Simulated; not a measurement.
# C6H10F2Ge: single points with varied inputs

Aim: run C6H10F2Ge under a spread of inputs, and see what each costs and gives.

Computed with an electronic-structure code, Gaussian basis. Level: the settings change from run to run.

## 1. The molecule

The geometry comes from an earlier relaxation with PBE0-D4 in a triple-zeta def2 set; it is a stationary point, not always the lowest conformer.

SMILES `C=C[CH2][Ge]([F])([F])[CH2]C=C`, 19 atoms, charge 0, spin multiplicity 1.

Atoms are counted from 1 here; the program's logs count them from 0.

Bond lengths: C1–C2 1.327 Å, C1–H10 1.085 Å, C1–H11 1.083 Å, C2–C3 1.490 Å, C2–H12 1.088 Å, C3–Ge4 1.947 Å, C3–H13 1.092 Å, C3–H14 1.092 Å, Ge4–F5 1.737 Å, Ge4–F6 1.737 Å, Ge4–C7 1.947 Å, C7–C8 1.490 Å, C7–H15 1.092 Å, C7–H16 1.092 Å, C8–C9 1.327 Å, C8–H17 1.088 Å, C9–H18 1.085 Å, C9–H19 1.083 Å. Angles: C2–C1–H10 121.6°, C2–C1–H11 121.3°, H10–C1–H11 117.1°, C1–C2–C3 125.1°, C1–C2–H12 118.8°, C3–C2–H12 116.1°, C2–C3–Ge4 111.4°, C2–C3–H13 111.9°, C2–C3–H14 112.1°, Ge4–C3–H13 105.7°, Ge4–C3–H14 107.1°, H13–C3–H14 108.4°, C3–Ge4–F5 107.6°, C3–Ge4–F6 108.0°, C3–Ge4–C7 120.8°, F5–Ge4–F6 103.5°, F5–Ge4–C7 108.0°, F6–Ge4–C7 107.6° and more.

## 2. wB97/6-31G*

Options: a grid of angular degree 47, a point charge of -1.00 e beside it.

in.yaml

```yaml
crystal:
  periodic: [false, false, false]
  atoms:
    - {symbol: C, position_ang: [2.558122, -1.648818, -0.748487]}
    - {symbol: C, position_ang: [1.813643, -0.958263, 0.105567]}
    - {symbol: C, position_ang: [1.652994, 0.522697, 0.098169]}
    - {symbol: Ge, position_ang: [0.032686, 1.055330, -0.840734]}
    - {symbol: F, position_ang: [0.389653, 1.059947, -2.540194]}
    - {symbol: F, position_ang: [-0.269524, 2.727995, -0.485208]}
    - {symbol: C, position_ang: [-1.636293, 0.087703, -0.578448]}
    - {symbol: C, position_ang: [-1.855026, -0.238326, 0.858454]}
    - {symbol: C, position_ang: [-2.603435, 0.468574, 1.695488]}
    - {symbol: H, position_ang: [3.135211, -1.158015, -1.525743]}
    - {symbol: H, position_ang: [2.615368, -2.729256, -0.698045]}
    - {symbol: H, position_ang: [1.250645, -1.497316, 0.864700]}
    - {symbol: H, position_ang: [2.473849, 1.019030, -0.424350]}
    - {symbol: H, position_ang: [1.589248, 0.933946, 1.108195]}
    - {symbol: H, position_ang: [-2.420259, 0.738305, -0.972500]}
    - {symbol: H, position_ang: [-1.588445, -0.809218, -1.200273]}
    - {symbol: H, position_ang: [-1.333788, -1.115916, 1.235191]}
    - {symbol: H, position_ang: [-3.141387, 1.352923, 1.368940]}
    - {symbol: H, position_ang: [-2.705161, 0.184281, 2.735678]}
basis:
  gaussian: {orbitals: "6-31G*", final_grid: {core_spheres: 20, valence_spheres: 16, degree: 47}, point_charges: [{charge: -1.00, position_ang: [6.500, 0.669, 0.798]}]}
hamiltonian: {xc: {name: wB97}}
output: {forces: true}
```

Command:

```
> dft run in.yaml --threads 4 --pin off --events-out ev --progress --plain --max-ram 46080MiB --backend cpu
```

The log of the run (excerpt; [...] marks lines left out):

```text
Functional definition: wB97
  name "wB97"
  cite "Chai & Head-Gordon, J. Chem. Phys. 128, 084106 (2008) doi:10.1063/1.2834918"
  cite "Becke, J. Chem. Phys. 107, 8554 (1997) doi:10.1063/1.475007"
[...]
  # The coefficients of nought are those of the uniform gas.
[...]
      + integral(e_c_pw_opposite_spin*poly(b97_u_opposite, 1, cos1, cos2, cos3, cos4))
2045 factors; their error is unknown
641 factors; integrals over basis functions are off by at most 1.3e-5 eV
[...]
mean field -68332.95438435 eV, -2511.1897558850 hartree, gradient 4.1e-5 eV, S^2 0.000000; 0 other end points of the search recorded, 0 dependent functions left out
[...]
reference -68332.95437226 eV, -2511.1897554405 hartree; 48, 48 occupied and 127, 127 virtual orbitals, 2045 factors
Total energy: -68332.95437226 eV, -2511.1897554405 hartree
Atom 0 at     2.558122    -1.648818    -0.748487 Å, force    -0.030271    -0.023696    -0.220892 eV/Å
Atom 1 at     1.813643    -0.958263     0.105567 Å, force    -0.144545    -0.203634     0.036299 eV/Å
Atom 2 at     1.652994     0.522697     0.098169 Å, force    -0.516401     0.410651    -0.211357 eV/Å
Atom 3 at     0.032686     1.055330    -0.840734 Å, force     0.584891    -0.312515     0.387520 eV/Å
Atom 4 at     0.389653     1.059947    -2.540194 Å, force    -0.139309     0.008219    -0.218357 eV/Å
Atom 5 at    -0.269524     2.727995    -0.485208 Å, force    -0.180378     0.193936    -0.014570 eV/Å
Atom 6 at    -1.636293     0.087703    -0.578448 Å, force     0.276873     0.210049    -0.344122 eV/Å
Atom 7 at    -1.855026    -0.238326     0.858454 Å, force     0.076936    -0.157984     0.047887 eV/Å
Atom 8 at    -2.603435     0.468574     1.695488 Å, force    -0.126751     0.073300     0.122919 eV/Å
Atom 9 at     3.135211    -1.158015    -1.525743 Å, force     0.170197     0.078810    -0.029308 eV/Å
Atom 10 at     2.615368    -2.729256    -0.698045 Å, force     0.049115    -0.192413     0.029934 eV/Å
Atom 11 at     1.250645    -1.497316     0.864700 Å, force    -0.096458    -0.096317     0.186623 eV/Å
Atom 12 at     2.473849     1.019030    -0.424350 Å, force     0.198948     0.036167     0.021422 eV/Å
Atom 13 at     1.589248     0.933946     1.108195 Å, force     0.100756     0.052742     0.140249 eV/Å
Atom 14 at    -2.420259     0.738305    -0.972500 Å, force    -0.169204     0.064291    -0.035281 eV/Å
Atom 15 at    -1.588445    -0.809218    -1.200273 Å, force    -0.021671    -0.139266    -0.075914 eV/Å
Atom 16 at    -1.333788    -1.115916     1.235191 Å, force     0.126683    -0.136841     0.056190 eV/Å
Atom 17 at    -3.141387     1.352923     1.368940 Å, force    -0.092498     0.157144    -0.056293 eV/Å
Atom 18 at    -2.705161     0.184281     2.735678 Å, force    -0.012028    -0.020397     0.195609 eV/Å
Dipole moment:     0.265981    -0.510053     0.399949 e Å
```

Wall time 7 s (4 threads of AMD EPYC 7R13, shared host); peak memory 0.55 GiB.

Largest force 0.768 eV/Å, dipole 3.37 D.

## 3. SVWN5/cc-pVTZ-DK

This run has coordinates scaled by 0.96.

in.yaml

```yaml
crystal:
  periodic: [false, false, false]
  atoms:
    - {symbol: C, position_ang: [2.455797, -1.582866, -0.718547]}
    - {symbol: C, position_ang: [1.741097, -0.919932, 0.101344]}
    - {symbol: C, position_ang: [1.586874, 0.501789, 0.094243]}
    - {symbol: Ge, position_ang: [0.031378, 1.013117, -0.807105]}
    - {symbol: F, position_ang: [0.374067, 1.017549, -2.438586]}
    - {symbol: F, position_ang: [-0.258743, 2.618875, -0.465800]}
    - {symbol: C, position_ang: [-1.570842, 0.084195, -0.555310]}
    - {symbol: C, position_ang: [-1.780825, -0.228793, 0.824116]}
    - {symbol: C, position_ang: [-2.499298, 0.449831, 1.627669]}
    - {symbol: H, position_ang: [3.009802, -1.111694, -1.464714]}
    - {symbol: H, position_ang: [2.510753, -2.620086, -0.670123]}
    - {symbol: H, position_ang: [1.200619, -1.437423, 0.830112]}
    - {symbol: H, position_ang: [2.374895, 0.978269, -0.407376]}
    - {symbol: H, position_ang: [1.525678, 0.896588, 1.063867]}
    - {symbol: H, position_ang: [-2.323448, 0.708773, -0.933600]}
    - {symbol: H, position_ang: [-1.524907, -0.776849, -1.152263]}
    - {symbol: H, position_ang: [-1.280437, -1.071280, 1.185783]}
    - {symbol: H, position_ang: [-3.015731, 1.298806, 1.314182]}
    - {symbol: H, position_ang: [-2.596955, 0.176910, 2.626251]}
basis:
  gaussian: {orbitals: cc-pVTZ-DK}
hamiltonian: {xc: {name: SVWN5}}
output: {forces: true}
```

Command:

```
> dft run in.yaml --threads 4 --pin off --events-out ev --progress --plain --max-ram 46080MiB --backend cuda --devices 0, --max-vram 37GiB
```

The log of the run (excerpt; [...] marks lines left out):

```text
Functional definition: SVWN5
  name "SVWN5"
  cite "Dirac, Proc. Camb. Phil. Soc. 26, 376 (1930) doi:10.1017/S0305004100016108"
  cite "Slater, Phys. Rev. 81, 385 (1951) doi:10.1103/PhysRev.81.385"
  cite "Vosko, Wilk & Nusair, Can. J. Phys. 58, 1200 (1980) doi:10.1139/p80-159"
[...]
2255 factors; their error is unknown
[...]
mean field -68759.30568279 eV, -2526.8578771112 hartree, gradient 4.1e-5 eV, S^2 0.000000; 0 other end points of the search recorded, 0 dependent functions left out
[...]
reference -68759.30572977 eV, -2526.8578788379 hartree; 48, 48 occupied and 375, 375 virtual orbitals, 2255 factors
Total energy: -68759.30572977 eV, -2526.8578788379 hartree
Relativity: scalar
Atom 0 at     2.455797    -1.582866    -0.718547 Å, force     0.945673    -1.003700    -1.072214 eV/Å
Atom 1 at     1.741097    -0.919932     0.101344 Å, force    -0.897525     1.219802     0.963481 eV/Å
[...]
Atom 9 at     3.009802    -1.111694    -1.464714 Å, force     1.104708     0.916532    -1.472090 eV/Å
Atom 10 at     2.510753    -2.620086    -0.670123 Å, force     0.142381    -2.045818     0.051162 eV/Å
Atom 11 at     1.200619    -1.437423     0.830112 Å, force    -1.089421    -1.023432     1.449870 eV/Å
Atom 12 at     2.374895     0.978269    -0.407376 Å, force     1.455472     0.927792    -0.957470 eV/Å
Atom 13 at     1.525678     0.896588     1.063867 Å, force    -0.133363     0.803866     1.785086 eV/Å
Atom 14 at    -2.323448     0.708773    -0.933600 Å, force    -1.387902     1.194121    -0.738828 eV/Å
Atom 15 at    -1.524907    -0.776849    -1.152263 Å, force     0.108594    -1.568923    -1.173117 eV/Å
Atom 16 at    -1.280437    -1.071280     1.185783 Å, force     1.011007    -1.676397     0.714350 eV/Å
Atom 17 at    -3.015731     1.298806     1.314182 Å, force    -1.027819     1.673633    -0.604986 eV/Å
Atom 18 at    -2.596955     0.176910     2.626251 Å, force    -0.223140    -0.493112     1.978763 eV/Å
Dipole moment:    -0.014134    -0.428778     0.343250 e Å
```

Run time: 3.4 s. Hardware: 1 × H100 (card shared with other runs) with 4 threads of AMD EPYC 7R13, shared host; peak host memory 0.97 GiB.

Largest force 2.213 eV/Å, dipole 2.64 D.

## 4. PBE-QIDH/def2-TZVP

Options: charge -1, multiplicity 2.

in.yaml

```yaml
crystal:
  periodic: [false, false, false]
  atoms:
    - {symbol: C, position_ang: [2.558122, -1.648818, -0.748487]}
    - {symbol: C, position_ang: [1.813643, -0.958263, 0.105567]}
    - {symbol: C, position_ang: [1.652994, 0.522697, 0.098169]}
    - {symbol: Ge, position_ang: [0.032686, 1.055330, -0.840734]}
    - {symbol: F, position_ang: [0.389653, 1.059947, -2.540194]}
    - {symbol: F, position_ang: [-0.269524, 2.727995, -0.485208]}
    - {symbol: C, position_ang: [-1.636293, 0.087703, -0.578448]}
    - {symbol: C, position_ang: [-1.855026, -0.238326, 0.858454]}
    - {symbol: C, position_ang: [-2.603435, 0.468574, 1.695488]}
    - {symbol: H, position_ang: [3.135211, -1.158015, -1.525743]}
    - {symbol: H, position_ang: [2.615368, -2.729256, -0.698045]}
    - {symbol: H, position_ang: [1.250645, -1.497316, 0.864700]}
    - {symbol: H, position_ang: [2.473849, 1.019030, -0.424350]}
    - {symbol: H, position_ang: [1.589248, 0.933946, 1.108195]}
    - {symbol: H, position_ang: [-2.420259, 0.738305, -0.972500]}
    - {symbol: H, position_ang: [-1.588445, -0.809218, -1.200273]}
    - {symbol: H, position_ang: [-1.333788, -1.115916, 1.235191]}
    - {symbol: H, position_ang: [-3.141387, 1.352923, 1.368940]}
    - {symbol: H, position_ang: [-2.705161, 0.184281, 2.735678]}
basis:
  gaussian: {orbitals: def2-TZVP}
total_charge: -1
magnetization: {spin_polarized: true, initial_magnetization: 1}
hamiltonian: {xc: {name: PBE-QIDH}}
output: {forces: true}
```

The command is unchanged.

The log of the run (excerpt; [...] marks lines left out):

```text
Functional definition: PBE-QIDH
  name "PBE-QIDH"
  cite "Brémond, Sancho-García, Pérez-Jiménez & Adamo, J. Chem. Phys. 141, 031101 (2014) doi:10.1063/1.4890314"
  cite "Perdew, Burke & Ernzerhof, Phys. Rev. Lett. 77, 3865 (1996) doi:10.1103/PhysRevLett.77.3865"
[...]
2419 factors; integrals over basis functions are off by at most 1.3e-3 eV
[...]
mean field -68293.29869516 eV, -2509.7324361868 hartree, gradient 2.9e-6 eV, S^2 0.760204; 6 other end points of the search recorded, 0 dependent functions left out
17 core orbitals not correlated: weight in the atoms' cores, before any rotation towards them, 1.000 or more for the frozen orbitals, at most 0.000 for the correlated occupied ones
reference -68293.29871162 eV, -2509.7324367914 hartree; 32, 31 occupied and 307, 308 virtual orbitals, 2419 factors
second order -53.42020892 eV of doubles, -0.00000000 eV of singles
[...]
Atom 9 at     3.135211    -1.158015    -1.525743 Å, force    -0.104651    -0.092902     0.033412 eV/Å
Atom 10 at     2.615368    -2.729256    -0.698045 Å, force     0.009424     0.106946    -0.055604 eV/Å
Atom 11 at     1.250645    -1.497316     0.864700 Å, force     0.097213     0.219144    -0.026979 eV/Å
Atom 12 at     2.473849     1.019030    -0.424350 Å, force     0.041045    -0.038118     0.010522 eV/Å
Atom 13 at     1.589248     0.933946     1.108195 Å, force    -0.145765    -0.083536    -0.109300 eV/Å
Atom 14 at    -2.420259     0.738305    -0.972500 Å, force    -0.029740    -0.012012     0.036291 eV/Å
Atom 15 at    -1.588445    -0.809218    -1.200273 Å, force     0.119109     0.056662     0.098792 eV/Å
Atom 16 at    -1.333788    -1.115916     1.235191 Å, force    -0.065696     0.062360    -0.202207 eV/Å
Atom 17 at    -3.141387     1.352923     1.368940 Å, force     0.103439    -0.041835     0.082170 eV/Å
Atom 18 at    -2.705161     0.184281     2.735678 Å, force    -0.013632     0.058751    -0.088373 eV/Å
Dipole moment:    -0.039252     0.156195    -0.098869 e Å
```

Run time: 14 s. Hardware: 1 × H100 (card shared with other runs) with 4 threads of AMD EPYC 7R13, shared host; peak host memory 2.8 GiB.

Largest force 2.438 eV/Å, ⟨S²⟩ 0.760.

(Part 1 of 2 ends here.)
